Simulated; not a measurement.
## Molecular dynamics of K$_{3}$Zn$_{2}$Cl$_{7}$

Input file:

```yaml
crystal:
  lattice:
    - [7.133668, 0.0, 0.0]
    - [-0.116939, 11.047492, 0.0]
    - [-3.360014, -5.361799, 9.185935]
  atoms:
    - { symbol: K, position: [0.61570983, 0.11746793, 0.24560414] }
    - { symbol: K, position: [0.39329641, 0.87714289, 0.77456161] }
    - { symbol: K, position: [0.05325308, 0.79602124, 0.21174732] }
    - { symbol: K, position: [0.96358851, 0.21666112, 0.80370229] }
    - { symbol: K, position: [0.87627266, 0.61755492, 0.72413004] }
    - { symbol: K, position: [0.17033797, 0.44752181, 0.30885317] }
    - { symbol: Zn, position: [0.42259207, 0.71108103, 1.02585839] }
    - { symbol: Zn, position: [0.60165971, 0.28740142, 0.01228725] }
    - { symbol: Zn, position: [0.36212842, 0.30700875, 0.61002595] }
    - { symbol: Zn, position: [0.66554695, 0.72783376, 0.43027975] }
    - { symbol: Cl, position: [0.36981264, 0.2448478, 0.77003597] }
    - { symbol: Cl, position: [0.69080585, 0.81965733, 0.28931276] }
    - { symbol: Cl, position: [0.2955984, 0.51030401, 0.64592368] }
    - { symbol: Cl, position: [0.66452339, 0.49332966, 0.36517654] }
    - { symbol: Cl, position: [0.67416503, 0.72672248, 0.96296931] }
    - { symbol: Cl, position: [0.36044357, 0.26673287, 0.08496143] }
    - { symbol: Cl, position: [0.79900596, 0.46278903, 1.06374513] }
    - { symbol: Cl, position: [0.20652992, 0.56399242, 0.00052335] }
    - { symbol: Cl, position: [0.22115027, 0.86085605, 0.99106658] }
    - { symbol: Cl, position: [0.76883577, 0.1139766, -0.01073358] }
    - { symbol: Cl, position: [0.67803289, 0.31315198, 0.5964244] }
    - { symbol: Cl, position: [0.35818064, 0.765871, 0.45189483] }
    - { symbol: Cl, position: [0.14531416, 0.13512218, 0.38878871] }
    - { symbol: Cl, position: [0.89856162, 0.86987033, 0.65741682] }
basis:
  ecutwfc: 420.0
kpoints:
  mp_grid: { grid: [2, 1, 1] }
hamiltonian:
  xc: pbesol
scf:
  occupations: { method: fermi_dirac, width: 0.05 }
  lower_state_search: "off"
md:
  timestep: 3.0
  n_steps: 400
  ensemble: nvt_langevin
  temperature: 650.0
  initial_velocities: maxwell_boltzmann
  seed: 885053
  friction: 0.05
```

Run as:

```bash
$ dft run input.yaml --threads 2 --pin off --max-ram 5120MiB --backend cpu --events-out ev --progress --plain --runs-dir out
```

It goes on from the last frame of an earlier run, with new velocities.

Output, in part (step lines):

```
md step     0: t =     0.00 fs  T =   622.9 K  F+E_penalty+E_count = -37107.27393946 eV  E_kin = 1.932437 eV  (9 SCF iters)
md step     1: t =     3.00 fs  T =   520.2 K  F+E_penalty+E_count = -37107.24283413 eV  E_kin = 1.613827 eV  (8 SCF iters)
md step     2: t =     6.00 fs  T =   582.1 K  F+E_penalty+E_count = -37107.17796405 eV  E_kin = 1.805709 eV  (8 SCF iters)
md step     3: t =     9.00 fs  T =   589.5 K  F+E_penalty+E_count = -37107.07743646 eV  E_kin = 1.828769 eV  (8 SCF iters)
md step     4: t =    12.00 fs  T =   626.3 K  F+E_penalty+E_count = -37106.97216134 eV  E_kin = 1.942973 eV  (8 SCF iters)
md step     5: t =    15.00 fs  T =   645.3 K  F+E_penalty+E_count = -37106.88243198 eV  E_kin = 2.001752 eV  (8 SCF iters)
md step     6: t =    18.00 fs  T =   620.4 K  F+E_penalty+E_count = -37106.82884302 eV  E_kin = 1.924726 eV  (8 SCF iters)
md step     7: t =    21.00 fs  T =   633.6 K  F+E_penalty+E_count = -37106.80390890 eV  E_kin = 1.965512 eV  (8 SCF iters)
[... lines left out ...]
md step   400: t =  1200.00 fs  T =   725.0 K  F+E_penalty+E_count = -37106.02073762 eV  E_kin = 2.249160 eV  (9 SCF iters)
```

The steps, from the saved trajectory:

```
time (fs)  T (K)  potential energy less start (eV)
        0    623                             0.000
       39    391                             0.449
       78    598                             0.163
      117    881                             0.829
      156    780                             0.702
      195    532                             0.460
      234    435                             0.422
      273    740                             0.533
      312    779                             0.912
      351    698                             0.829
      390    463                             1.018
      429    705                             1.161
      468    633                             1.306
      507    767                             0.848
      546    843                             0.786
      585    867                             0.394
      624    849                             0.699
      663    285                             0.742
      702    751                             0.465
      741    655                             0.556
      780    452                             0.888
      819    584                             0.730
      858    520                             0.662
      897    778                             0.732
      936    430                             1.109
      975    795                             0.889
     1014    694                             0.528
     1053    606                             0.801
     1092    490                             0.785
     1131    611                             1.030
     1170    891                             0.933
```

All steps were run. A run of 1.2 ps of so small a system gives no equilibrium averages. Limits of this set-up: coarse k mesh.

Mean squared displacements from the first frame to the last, about the centre of mass: K 0.31 Å², Zn 0.08 Å², Cl 0.24 Å².

Last frame:

```xyz
24
Lattice="7.1337 0.0000 0.0000 -0.1169 11.0475 0.0000 -3.3600 -5.3618 9.1859" Properties=species:S:1:pos:R:3
K 3.877 -0.743 2.658
K -0.488 4.901 6.572
K -0.636 7.479 1.905
K 3.664 -1.750 7.065
K 3.443 2.823 6.499
K -0.244 2.787 2.695
Zn -0.400 2.260 9.546
Zn 4.059 3.094 -0.035
Zn 0.206 -0.287 5.648
Zn 2.985 5.378 3.789
Cl -0.080 -2.122 6.850
Cl 3.618 7.128 2.671
Cl -0.352 1.938 5.518
Cl 4.012 3.339 3.520
Cl 1.460 3.045 8.588
Cl 2.174 2.684 0.803
Cl 1.917 -0.307 9.501
Cl 1.602 6.480 -0.782
Cl -1.584 4.175 9.624
Cl 5.440 1.356 -0.126
Cl 2.944 0.040 5.158
Cl 0.775 5.707 3.717
Cl -0.392 -1.141 3.495
Cl 4.169 5.856 5.885
```

The run took 39 min on 2 threads of Arm Neoverse V1, with other jobs on the host, peak memory 1.3 GiB.
